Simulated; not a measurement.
# Zr5Sn3: one candidate structure

Aim: relax Zr5Sn3 from this start, structure listed in a database for this formula (P6_3/mcm, No. 193), and see where it ends.

Method: DFT PBE, scalar-relativistic, plane waves, PAW.

## (1) The system as given

The structure is hexagonal, space group P6_3/mcm (No. 193). The conventional cell has a = 8.524 Å, b = 8.524 Å, c = 5.798 Å, α = 90.00°, β = 90.00°, γ = 120.00°. Zr (site symmetry 32) has 2 Zr at 2.90 Å and 6 Sn at 3.00 Å as nearest neighbours. Around Zr (site symmetry m2m) lie 5 Sn at 2.92 to 3.14 Å. Sn (site symmetry m2m) is surrounded by 9 Zr at 2.92 to 3.14 Å.

Coordinates:

```
Zr Sn
1.0
     8.52362    0.00000    0.00000
    -4.26181    7.38167    0.00000
     0.00000    0.00000    5.79766
Zr Sn
10 6
Direct
  0.33333 0.66667 0.00000
  0.66667 0.33333 0.50000
  0.66667 0.33333 0.00000
  0.33333 0.66667 0.50000
  0.24932 0.00000 0.25000
  0.24932 0.24932 0.75000
  0.00000 0.75068 0.75000
  0.00000 0.24932 0.25000
  0.75068 0.75068 0.25000
  0.75068 0.00000 0.75000
  0.60915 0.00000 0.25000
  0.60915 0.60915 0.75000
  0.00000 0.39085 0.75000
  0.00000 0.60915 0.25000
  0.39085 0.39085 0.25000
  0.39085 0.00000 0.75000
```

## (2) A first look on a coarse mesh

Input file input.yaml:

```yaml
crystal:
  lattice:
    - [8.5236204787, 0.0, 0.0]
    - [-4.2618102394, 7.3816718668, 0.0]
    - [0.0, 0.0, 5.79765934]
  atoms:
    - { symbol: Zr, position: [0.33333333, 0.66666667, 0.0] }
    - { symbol: Zr, position: [0.66666667, 0.33333333, 0.5] }
    - { symbol: Zr, position: [0.66666667, 0.33333333, 0.0] }
    - { symbol: Zr, position: [0.33333333, 0.66666667, 0.5] }
    - { symbol: Zr, position: [0.24931587, 0.0, 0.25] }
    - { symbol: Zr, position: [0.24931587, 0.24931587, 0.75] }
    - { symbol: Zr, position: [0.0, 0.75068413, 0.75] }
    - { symbol: Zr, position: [0.0, 0.24931587, 0.25] }
    - { symbol: Zr, position: [0.75068413, 0.75068413, 0.25] }
    - { symbol: Zr, position: [0.75068413, 0.0, 0.75] }
    - { symbol: Sn, position: [0.60915497, 0.0, 0.25] }
    - { symbol: Sn, position: [0.60915497, 0.60915497, 0.75] }
    - { symbol: Sn, position: [0.0, 0.39084503, 0.75] }
    - { symbol: Sn, position: [0.0, 0.60915497, 0.25] }
    - { symbol: Sn, position: [0.39084503, 0.39084503, 0.25] }
    - { symbol: Sn, position: [0.39084503, 0.0, 0.75] }
basis:
  ecutwfc: 420
kpoints:
  mp_grid: { grid: [3, 3, 4] }
hamiltonian:
  xc: pbe
scf:
  occupations: { method: gaussian, width: 0.1 }
  lower_state_search: "off"
output:
  forces: true
  stress: true
  eigenvalues: true
```

Output, shortened:

```text
[...]
SCF converged after 8 iterations
Free energy (F): -77992.720345 eV
[...]
E sigma→0 (E₀):  -77992.696765 eV
Entropy (-TS):   -0.047161 eV (-2.948 meV/atom)
Fermi energy:    13.824931 eV
[...]
--- Forces (eV/Å), atoms counted from 1 ---
  atom   1  Zr     0.00000000    -0.00000000     0.00000000
  atom   2  Zr    -0.00000000     0.00000000     0.00000000
  atom   3  Zr    -0.00000000     0.00000000     0.00000000
  atom   4  Zr     0.00000000    -0.00000000     0.00000000
  atom   5  Zr    -0.14254808    -0.00000000     0.00000000
  atom   6  Zr    -0.07127404    -0.12345026     0.00000000
  atom   7  Zr    -0.07127404     0.12345026     0.00000000
  atom   8  Zr     0.07127404    -0.12345026     0.00000000
[...]
--- Stress (GPa, compression-positive) ---
        0.799132      -0.000000      -0.000000
        0.000000       0.799132       0.000000
       -0.000000       0.000000       0.362577
  P = ⅓ Tr σ = 0.6536 GPa (6.536 kbar)
--- Band table (eV; the first three rows and the last of 9) ---
[...]
```

Wall time 26 s (1 thread of an Arm CPU, shared host); peak memory 0.8 GiB.

The probe gives pressure 0.7 GPa, largest force 0.14 eV/Å, gap on this mesh none (metal). The gap decides the next run's mesh: 6×6×6 points.

## (3) Relaxing cell and atoms

Edit input.yaml of step 2 so:

```diff
@@ -25,3 +25,3 @@
 kpoints:
-  mp_grid: { grid: [3, 3, 4] }
+  mp_grid: { grid: [6, 6, 6] }
 hamiltonian:
@@ -30,3 +30,2 @@
   occupations: { method: gaussian, width: 0.1 }
-  lower_state_search: "off"
 output:
@@ -35 +34,6 @@
   eigenvalues: true
+relax:
+  adjacent_minimum: "off"
+  f_tol: 0.01
+  max_steps: 80
+  cell: { stress_tol: 0.05 }
```

Output:

```text
Warning: RAYON_NUM_THREADS=1 ignored (pool sized by the plan → 1); use --threads N
Engine: dft, aarch64-unknown-linux-gnu
Pseudopotentials: kind: paw
Pseudopotential: Zr, paw, valence charge 12, recommended cutoff 420 eV (normal), Zr.paw
Pseudopotential: Sn, paw, valence charge 14, recommended cutoff 420 eV (normal), Sn.paw
Functional definition: PBE
  parameter kappa = 0.804
  parameter beta = 0.06672455060314922
  exchange = pbe_x(kappa = kappa, mu = beta*pi^2/3)
  correlation = pbe_c(beta = beta)
Crystal: 16 atoms, lattice volume = 364.780 Å³
Basis set: ecut = 420 eV, 7093 PW (Γ), exchange–correlation on 120×120×80 points (8 copies of the dense FFT grid, shifted against one another)
Bands: 123, of which v1, the nominal top of the filled ones, is band 102 counted from 1 (101 counted from 0)
Symmetry: 24 space group operations
Space group: P63/mcm (ITA 193), of the structure as read, at distance tolerance 7.1e-5 Å
k-points: 28 of 216
Non-local potential: Zr, projectors of the file, l = 0: 3, l = 1: 2, l = 2: 2, l = 3: 2
Non-local potential: Sn, projectors of the file, l = 0: 2, l = 1: 2, l = 2: 2, l = 3: 2
PAW form: soft (Blöchl's): semilocal exchange-correlation on the pseudo side does not see the compensation charge
PAW one-centre angular grid: Zr, 590 points (default); XC on 64 Gauss nodes
PAW one-centre angular grid: Sn, 590 points (default); XC on 64 Gauss nodes
Initial density: superposition of atomic densities (neutral atoms: chi_scale 0, normalization atom), corrected by the library's trained network
Initial wavefunctions: pseudopotential atomic-orbital guess
Functional: x = pbe(κ = 0.804, μ = 0.2195149727645171), c = pbe(β = 0.06672455060314922)
SCF iter   1: F=—  HF=-77992.698298 eV  |F-HF|=—  |Δ(HF+E_count)|=         —  Δρ=2.85e-3  dr2=6.32e-2  ethr=1.77e-3  ⟨swp⟩=6.1  Hψ=13419  notcnv=0
preconditioner: auto → Kerker (q_TF=auto, 2.476 Å⁻¹)  [metal: Δε(μ)=0.006 eV  Ē_g=13.234 eV  σ=0.100 eV  W_gap=0.03  n_scr=82 (ndim 8)  ℏωp=21.6 eV  f_vac=0.000  D(μ)=9.74/eV (n_scr^D=58)]
SCF iter   2: F=—  HF=-77992.696051 eV  |F-HF|=—  |Δ(HF+E_count)|=   2.25e-3  Δρ=1.74e-3  dr2=2.45e-2  ethr=3.10e-5  ⟨swp⟩=1.9  Hψ=4261  notcnv=0
SCF iter   3: F=—  HF=-77992.694053 eV  |F-HF|=—  |Δ(HF+E_count)|=   2.00e-3  Δρ=2.64e-4  dr2=5.53e-4  ethr=1.20e-5  ⟨swp⟩=2.0  Hψ=3774  notcnv=0
SCF iter   4: F=—  HF=-77992.693963 eV  |F-HF|=—  |Δ(HF+E_count)|=   8.93e-5  Δρ=9.49e-5  dr2=9.80e-5  ethr=2.71e-7  ⟨swp⟩=2.4  Hψ=5814  notcnv=0
SCF iter   5: F=—  HF=-77992.693376 eV  |F-HF|=—  |Δ(HF+E_count)|=   5.88e-4  Δρ=3.79e-5  dr2=1.60e-5  ethr=4.80e-8  ⟨swp⟩=2.1  Hψ=4840  notcnv=0
SCF iter   6: F=—  HF=-77992.693372 eV  |F-HF|=—  |Δ(HF+E_count)|=   3.83e-6  Δρ=1.30e-5  dr2=8.38e-7  ethr=7.86e-9  ⟨swp⟩=2.0  Hψ=3932  notcnv=0
SCF iter   7: F=-77992.693372 eV  HF=-77992.693372 eV  |F-HF|=9.65e-9  |Δ(HF+E_count)|=   9.89e-8  Δρ=2.70e-6  dr2=3.02e-8  ethr=4.90e-11  ⟨swp⟩=10.9  Hψ=14240  notcnv=0
SCF 1 converged in 7 iterations: F = -77992.693372 eV  dr2 = 3.02e-8
relax step   1: F+E_penalty+E_count = -77992.69337173 eV  Δ(F+E_penalty+E_count) = +0.000e0 eV  max|allowed force component| = 7.897e-2 eV/Å  Δτ_max = 0.0000 Å  P = +0.637 GPa  Ω = 364.780 Å³  (7 SCF iters, dr2 threshold 1.00e-7 eV, accepted)
[... 13 lines left out ...]
relax step   2: F+E_penalty+E_count = -77992.68576854 eV  Δ(F+E_penalty+E_count) = +7.603e-3 eV  max|allowed force component| = 7.957e-2 eV/Å  Δτ_max = 0.0246 Å  P = -1.037 GPa  Ω = 370.004 Å³  energy of the carried Pulay correction = -1.031e-3 eV  (6 SCF iters, dr2 threshold 1.40e-6 eV, rejected (line search))
[... 15 lines left out ...]
relax step   3: F+E_penalty+E_count = -77992.70043869 eV  Δ(F+E_penalty+E_count) = -7.067e-3 eV  max|allowed force component| = 7.741e-3 eV/Å  Δτ_max = 0.0129 Å  P = +0.038 GPa  Ω = 366.476 Å³  energy of the carried Pulay correction = -3.363e-4 eV  (9 SCF iters, accepted)
[... 10 lines left out ...]
relax step   4: F+E_penalty+E_count = -77992.70051174 eV  Δ(F+E_penalty+E_count) = -7.305e-5 eV  max|allowed force component| = 2.032e-4 eV/Å  Δτ_max = 0.0020 Å  P = -0.000 GPa  Ω = 366.559 Å³  energy of the carried Pulay correction = -3.527e-4 eV  (6 SCF iters, dr2 threshold 6.55e-9 eV, accepted)
[... 17 lines left out ...]
relax step   5: F+E_penalty+E_count = -77992.70087542 eV  Δ(F+E_penalty+E_count) = -3.637e-4 eV  max|allowed force component| = 2.036e-4 eV/Å  Δτ_max = 0.0000 Å  P = -0.000 GPa  Ω = 366.559 Å³  stress off target by 2.43e-3 GPa  SCF on the basis re-selected at this cell (its energy is not comparable with the rows above)  (8 SCF iters)
basis re-selected at this cell: Δ(F+E_penalty+E_count) = -3.637e-4 eV, ΔP = -0.000 GPa vs the last step (what re-selecting the basis moved, of the pressure what is left beyond the Pulay correction that the steps carried, after the strain that the cell walked since its last selection, with what the two solves' SCF thresholds leave and, on support functions, any second-order correction that the steps lacked; it is no measure of the basis error at this ecutwfc). This SCF's stress stands 2.43e-3 GPa from its target on what of the cell is left free (relax.cell.stress_tol is 5.00e-2 GPa) and its largest allowed force component is 2.04e-4 eV/Å (relax.f_tol is 1.00e-2 eV/Å): within both
SCF converged after 8 iterations
Free energy (F): -77992.700875 eV
Harris-Foulkes:  -77992.700875 eV  (|F-HF|=0.00e0)
Internal energy: -77992.647873 eV  (E = F + TS)
E sigma→0 (E₀):  -77992.674374 eV
Entropy (-TS):   -0.053002 eV (-3.313 meV/atom)
Fermi energy:    13.776161 eV
--- Per-component energies (eV) ---
  E_band       = -1232.937771
  E_kinetic    = 4459.035660
  E_local      = -11262.196333  (includes V_loc(G=0)·N_el)
  E_nonlocal   = 608.942109
  E_hartree    = 5207.300205
  E_xc         = -3913.715783
  E_vxc        = -2490.451415  (∫ρ·V_xc dr)
  E_paw        = -54375.082674  (= ΣΔE_a)
  E_vpaw       = -2962.868444  (= ΣTr[D̂ρ^β])
  E_aug_tail   = 0.000242  (compensation charges beyond the density's cutoff)
  E_ewald      = -18716.931299
  E_smearing   = -0.053002  (= −TS)
  E_closure    = 0.000000  (closes the sum)
  Σ components = -77992.700875   (vs F -77992.700875, Δ=0.00e0)
--- Forces (eV/Å), atoms counted from 1 ---
  atom   1  Zr     0.00000000    -0.00000000     0.00000000
  atom   2  Zr    -0.00000000     0.00000000     0.00000000
  atom   3  Zr    -0.00000000     0.00000000    -0.00000000
  atom   4  Zr     0.00000000    -0.00000000    -0.00000000
  atom   5  Zr     0.00020364     0.00000000    -0.00000000
  atom   6  Zr     0.00010182     0.00017635     0.00000000
  atom   7  Zr     0.00010182    -0.00017635    -0.00000000
  atom   8  Zr    -0.00010182     0.00017635     0.00000000
  atom   9  Zr    -0.00010182    -0.00017635    -0.00000000
  atom  10  Zr    -0.00020364    -0.00000000     0.00000000
  atom  11  Sn     0.00017256     0.00000000    -0.00000000
  atom  12  Sn     0.00008628     0.00014944    -0.00000000
  atom  13  Sn     0.00008628    -0.00014944    -0.00000000
  atom  14  Sn    -0.00008628     0.00014944     0.00000000
  atom  15  Sn    -0.00008628    -0.00014944     0.00000000
  atom  16  Sn    -0.00017256    -0.00000000     0.00000000
  max |Σ_I F_I| component: 9.71e-18 eV/Å
--- Stress (GPa, compression-positive) ---
        0.000724       0.000000       0.000000
        0.000000       0.000724      -0.000000
       -0.000000      -0.000000      -0.002431
  P = ⅓ Tr σ = -0.0003 GPa (-0.003 kbar)
--- Band table (eV; the first three rows and the last of 28) ---
  k-point 0: bands = ["-35.4549", "-35.4428", "-35.4428", "-35.4328", "-35.4320", "-35.4320", "-34.8394", "-34.8394", "-34.6971", "-34.6971", "-13.5861", "-13.5516", "-13.5373", "-13.5272", "-13.5272", "-13.4880", "-13.4880", "-13.4834", "-13.4834", "-13.4618", "-13.4371", "-13.4320", "-13.4320", "-13.4244", "-13.4244", "-13.4094", "-13.4094", "-13.3957", "-13.3772", "-13.3143", "-12.9568", "-12.9568", "-12.9563", "-12.9563", "-12.8188", "-12.8188", "-12.8157", "-12.8157", "-12.2414", "-12.2379", "-7.1034", "-7.1019", "-7.1019", "-7.1016", "-7.1015", "-7.0973", "-7.0940", "-7.0940", "-7.0866", "-7.0866", "-7.0676", "-7.0676", "-7.0622", "-7.0622", "-7.0615", "-7.0615", "-7.0612", "-7.0612", "-7.0541", "-7.0515", "-7.0475", "-7.0389", "-7.0389", "-7.0356", "-7.0321", "-7.0321", "-7.0278", "-7.0278", "-7.0269", "-7.0196", "4.3332", "5.7730", "5.7730", "6.7229", "6.7229", "7.0889", "9.1823", "9.8071", "10.2786", "10.2786", "10.4156", "10.6827", "10.6827", "10.9462", "10.9462", "11.4367", "11.4367", "12.2785", "12.3300", "12.3300", "12.3937", "12.3937", "12.4869", "12.5091", "12.5595", "12.5595", "12.5934", "12.8549", "12.9958", "13.0784", "13.1841", "13.1841", "14.0943", "14.0943", "14.1188", "14.1188", "14.1575", "14.3500", "14.8288", "14.8288", "15.1469", "15.7329", "15.7329", "15.7905", "15.7905", "16.2631", "16.2631", "16.3224", "16.3224", "16.5288", "16.5993", "16.8031", "16.9201"]
[... 3 lines left out ...]
--- Relaxed structure (4 steps of the walk, 3 accepted, 1 SCFs on fresh bases) ---
  F+E_penalty+E_count = -77992.70087542 eV   max|allowed force component| = 2.036e-4 eV/Å   (the final SCF, on the basis selected at the relaxed cell)
  cell:  # Å, volume = 366.5587 Å³
    - [8.53494382620585, 2.8906031936074184e-11, 3.829153957798606e-35]
    - [-4.2674719131279595, 7.391478173352971, -5.230721581377084e-35]
    - [2.604542314294507e-35, -2.604542314294507e-35, 5.810474487054458]
  atoms:
    - { symbol: Zr, position: [0.3333333333333334, 0.6666666666666667, 5.406753688623514e-38] }
    - { symbol: Zr, position: [0.6666666666666667, 0.3333333333333333, 0.5000000000000001] }
    - { symbol: Zr, position: [0.6666666666666667, 0.3333333333333333, -1.330061407401389e-36] }
    - { symbol: Zr, position: [0.3333333333333334, 0.6666666666666667, 0.5000000000000001] }
    - { symbol: Zr, position: [0.24756257582469643, 2.9475083882950806e-20, 0.25000000000000006] }
    - { symbol: Zr, position: [0.24756257582469648, 0.24756257582469643, 0.7500000000000002] }
    - { symbol: Zr, position: [-9.673254421080171e-37, 0.7524374241753035, 0.7500000000000002] }
    - { symbol: Zr, position: [4.163336342344337e-17, 0.24756257582469646, 0.25000000000000006] }
    - { symbol: Zr, position: [0.7524374241753036, 0.7524374241753036, 0.25000000000000006] }
    - { symbol: Zr, position: [0.7524374241753036, -5.806657246622016e-21, 0.7500000000000002] }
    - { symbol: Sn, position: [0.6083565769623435, 2.5538417852814792e-20, 0.25000000000000006] }
    - { symbol: Sn, position: [0.6083565769623436, 0.6083565769623432, 0.7500000000000002] }
    - { symbol: Sn, position: [8.326672684688674e-17, 0.39164342303765665, 0.7500000000000002] }
    - { symbol: Sn, position: [5.551115123125783e-17, 0.6083565769623435, 0.25000000000000006] }
    - { symbol: Sn, position: [0.39164342303765665, 0.39164342303765665, 0.25000000000000006] }
    - { symbol: Sn, position: [0.39164342303765665, -1.8699920242795684e-21, 0.7500000000000002] }
```

Wall time 8.5 min (1 thread of an Arm CPU, shared host); peak memory 1.2 GiB.

Relaxation path:

| step | E - E(step 1) (eV/cell) | largest force component (eV/Å) | pressure (GPa) | volume (Å³) |
| --- | --- | --- | --- | --- |
| 1 | 0.0000 | 0.0790 | 0.64 | 364.78 |
| 2 | 0.0076 | 0.0796 | -1.04 | 370.00 |
| 3 | -0.0071 | 0.0077 | 0.04 | 366.48 |
| 4 | -0.0071 | 0.0002 | 0.00 | 366.56 |
| 5 | -0.0075 | 0.0002 | 0.00 | 366.56 |

Step 1 is the start. Step 5 repeats the geometry before it on a plane-wave basis chosen anew for that cell, so its energy is not comparable with the rows above. The walk judges its steps with a correction for the finite basis (Pulay term) that this column leaves out, so accepted steps can climb here and lower ones be refused.

|  | before | after | change |
| --- | --- | --- | --- |
| a (Å) | 8.524 | 8.535 | +0.1 % |
| b (Å) | 8.524 | 8.535 | +0.1 % |
| c (Å) | 5.798 | 5.810 | +0.2 % |
| volume (Å³/atom) | 22.80 | 22.91 | +0.5 % |
| shortest distance (Å) | 2.899 | 2.905 | +0.2 % |
| space group (0.01 Å) | P6_3/mcm | P6_3/mcm | same |

Forces and stress were held to the start's 24 operations: a distortion of lower symmetry was not tested.

## (4) Results

Formation energies count from the elements, computed with the same settings in runs not shown here.

```
                          quantity                                                                       value
                              cell  a = 8.535 Å, b = 8.535 Å, c = 5.810 Å, α = 90.00°, β = 90.00°, γ = 120.00°
                       space group                                                          P6_3/mcm (No. 193)
                            volume                                                               22.91 Å³/atom
                   gap on the mesh                                                                none (metal)
formation energy from the elements                                                              -0.565 eV/atom
```

What this shows: The space group stayed P6_3/mcm, and the volume went from 22.80 to 22.91 Å³/atom. With -0.57 eV/atom it lies under the elements, which doesn't yet make it stable against other compounds of them.
